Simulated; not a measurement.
# H₄O₂Se₂Zr: Born-Oppenheimer dynamics

Aim: follow H₄O₂Se₂Zr for 20 steps at constant energy (1500 K) and see how far bonds stretch and how energy moves between motion and potential.

Method: r2SCAN/def2-SVP with D3(BJ) dispersion; program: unnamed code, Gaussian basis.

## 1. Structure used throughout

The structure was relaxed beforehand with PBE0-D4 in a triple-zeta def2 set. Zr takes the def2 core potential; no spin-orbit term is included.

SMILES `[OH][Zr]([OH])([SeH])[SeH]`, 9 atoms, charge 0, spin multiplicity 1.

Atoms are counted from 1 here; the program's logs count them from 0.

Bond lengths: O1–Zr2 1.898 Å, O1–H6 0.953 Å, Zr2–O3 1.898 Å, Zr2–Se4 2.595 Å, Zr2–Se5 2.595 Å, O3–H7 0.953 Å, Se4–H8 1.473 Å, Se5–H9 1.473 Å. Angles: Zr2–O1–H6 168.4°, O1–Zr2–O3 116.4°, O1–Zr2–Se4 103.8°, O1–Zr2–Se5 111.2°, O3–Zr2–Se4 111.2°, O3–Zr2–Se5 103.8°, Se4–Zr2–Se5 110.5°, Zr2–O3–H7 168.3°, Zr2–Se4–H8 89.2°, Zr2–Se5–H9 89.2°.

## 2. Dynamics

in.yaml reads:

```yaml
crystal:
  periodic: [false, false, false]
  atoms:
    - {symbol: O, position_ang: [-0.753339, 0.909251, -1.620895]}
    - {symbol: Zr, position_ang: [0.096769, 0.050813, -0.156950]}
    - {symbol: O, position_ang: [1.957982, -0.276778, -0.334060]}
    - {symbol: Se, position_ang: [-1.223841, -2.167022, 0.113885]}
    - {symbol: Se, position_ang: [-0.078741, 1.482994, 2.000411]}
    - {symbol: H, position_ang: [-1.009117, 1.426239, -2.380137]}
    - {symbol: H, position_ang: [2.851936, -0.458201, -0.611700]}
    - {symbol: H, position_ang: [-0.309486, -2.555260, 1.200880]}
    - {symbol: H, position_ang: [-1.532162, 1.587964, 1.788566]}
basis:
  gaussian: {orbitals: def2-SVP}
hamiltonian: {xc: {name: r2SCAN}, dispersion: d3bj}
md: {timestep: 1 fs, n_steps: 20, ensemble: nve, temperature: 1500, initial_velocities: maxwell_boltzmann, seed: 369}
```

Started as:

```
> dft run in.yaml --threads 4 --pin off --events-out ev --progress --plain --max-ram 11315MiB
```

Log, cut to the lines that bear on the results:

```text
Warning: the engine holds no damping parameters fitted to this dispersion correction and functional, so the run takes those fitted to r2scan beside the three-body term, which d3bj leaves out (hamiltonian.dispersion, under Limitations)
Functional definition: r2SCAN
  name "r2SCAN"
  cite "Furness, Kaplan, Ning, Perdew & Sun, J. Phys. Chem. Lett. 11, 8208 (2020) doi:10.1021/acs.jpclett.0c02405"
  cite "Furness, Kaplan, Ning, Perdew & Sun, J. Phys. Chem. Lett. 11, 9248 (2020) doi:10.1021/acs.jpclett.0c03077"
  parent r2scan
[...]
1488 factors; their error is unknown
[...]
mean field -136124.60118377 eV, -5002.4868249350 hartree, gradient 5.2e-5 eV, S^2 0.000000; 0 other end points of the search recorded, 0 dependent functions left out
[...]
reference -136124.60121488 eV, -5002.4868260782 hartree; 50, 50 occupied and 93, 93 virtual orbitals, 1488 factors
md step     0: t =     0.00 fs  T =  1500.0 K  F+E_penalty+E_count = -136124.67544029 eV  E_kin = 1.357230 eV  conserved = -136123.31821030 eV  (29 SCF iters)
[...]
md step     5: t =     5.00 fs  T =  1172.6 K  F+E_penalty+E_count = -136124.37263683 eV  E_kin = 1.060967 eV  conserved = -136123.31166958 eV  (32 SCF iters, 3 dispersion substeps)
[...]
md step    10: t =    10.00 fs  T =  1063.3 K  F+E_penalty+E_count = -136124.27000966 eV  E_kin = 0.962132 eV  conserved = -136123.30787766 eV  (32 SCF iters, 3 dispersion substeps)
[...]
md step    15: t =    15.00 fs  T =   884.3 K  F+E_penalty+E_count = -136124.10632822 eV  E_kin = 0.800136 eV  conserved = -136123.30619189 eV  (32 SCF iters, 3 dispersion substeps)
[...]
md step    19: t =    19.00 fs  T =   583.0 K  F+E_penalty+E_count = -136123.82905677 eV  E_kin = 0.527545 eV  conserved = -136123.30151140 eV  (32 SCF iters, 3 dispersion substeps)
[...]
md step    20: t =    20.00 fs  T =   613.0 K  F+E_penalty+E_count = -136123.85811005 eV  E_kin = 0.554650 eV  conserved = -136123.30345972 eV  (33 SCF iters, 3 dispersion substeps)
Total energy: -136123.85814003 eV, -5002.4595185809 hartree
Atom 0 at    -0.610649     0.878781    -1.761262 Å, force    -1.920748     0.898772     1.072498 eV/Å
Atom 1 at     0.017158     0.030540    -0.123752 Å, force     1.727067     0.669313    -0.402601 eV/Å
Atom 2 at     1.958779    -0.203354    -0.249654 Å, force     0.175667     0.210526    -0.696114 eV/Å
Atom 3 at    -1.211556    -2.218635     0.061263 Å, force     0.069388    -0.420200     0.582596 eV/Å
Atom 4 at    -0.027740     1.527832     2.011451 Å, force    -0.802151     1.427276     0.392430 eV/Å
Atom 5 at    -1.468982     1.394148    -1.558203 Å, force     1.642614    -0.915933    -0.765457 eV/Å
Atom 6 at     2.818865    -0.026633    -0.718881 Å, force    -1.406710    -0.313220     0.782716 eV/Å
Atom 7 at    -0.495273    -2.533014     1.348788 Å, force    -0.278935     0.160255    -0.540276 eV/Å
Atom 8 at    -0.884352     2.849935     2.067537 Å, force     0.793808    -1.716789    -0.425792 eV/Å
Dipole moment:     0.045231     0.363601    -0.238093 e Å
```

It took 99 s on 4 threads of Arm Neoverse V2, shared host; peak memory 0.27 GiB.

## 3. The trajectory

Step by step, with energies from the first frame:

| time (fs) | T (K) | potential (meV) | conserved (meV) | Se5–H9 (Å) |
| --- | --- | --- | --- | --- |
| 0.0 | 1500 | 0.0 | 0.00 | 1.473 |
| 1.0 | 1443 | 55.2 | 3.41 | 1.520 |
| 2.0 | 1286 | 206.7 | 12.76 | 1.565 |
| 3.0 | 1172 | 313.1 | 16.00 | 1.599 |
| 4.0 | 1156 | 322.3 | 11.35 | 1.618 |
| 5.0 | 1173 | 302.8 | 6.54 | 1.619 |
| 6.0 | 1158 | 321.0 | 11.93 | 1.602 |
| 7.0 | 1173 | 310.8 | 14.96 | 1.569 |
| 8.0 | 1234 | 244.6 | 4.14 | 1.524 |
| 9.0 | 1211 | 263.2 | 1.36 | 1.472 |
| 10.0 | 1063 | 405.4 | 10.33 | 1.425 |
| 11.0 | 923 | 540.7 | 18.23 | 1.392 |
| 12.0 | 905 | 553.8 | 15.59 | 1.382 |
| 13.0 | 968 | 486.6 | 5.30 | 1.400 |
| 14.0 | 969 | 483.8 | 3.61 | 1.438 |
| 15.0 | 884 | 569.1 | 12.02 | 1.486 |
| 16.0 | 809 | 636.8 | 11.27 | 1.532 |
| 17.0 | 744 | 691.4 | 7.44 | 1.568 |
| 18.0 | 650 | 781.1 | 11.88 | 1.589 |
| 19.0 | 583 | 846.4 | 16.70 | 1.592 |
| 20.0 | 613 | 817.3 | 14.75 | 1.576 |

Positions (Å) and forces (eV/Å) at 20.0 fs:

```xyz
9

O    -0.611    0.879   -1.761   -1.921    0.899    1.072
Zr    0.017    0.031   -0.124    1.727    0.669   -0.403
O     1.959   -0.203   -0.250    0.176    0.211   -0.696
Se   -1.212   -2.219    0.061    0.069   -0.420    0.583
Se   -0.028    1.528    2.011   -0.802    1.427    0.392
H    -1.469    1.394   -1.558    1.643   -0.916   -0.765
H     2.819   -0.027   -0.719   -1.407   -0.313    0.783
H    -0.495   -2.533    1.349   -0.279    0.160   -0.540
H    -0.884    2.850    2.068    0.794   -1.717   -0.426
```

## 4. What came out

```
                              quantity                           value
                                length              20 steps of 1.0 fs
     temperature, first and last frame                     1500, 613 K
              temperature, second half  mean 828 K, from 583 to 1063 K
                swing of the potential                         846 meV
largest change of the conserved energy                       18.23 meV
                       range of Se5–H9                1.382 to 1.619 Å
```

**Reading.** The conserved energy moves by 18.23 meV, 2.2 % of the potential's swing, so the step is short enough for this stretch. Se5–H9 swings most, by 0.24 Å; no bond breaks. A run of 20 fs gives no averages.
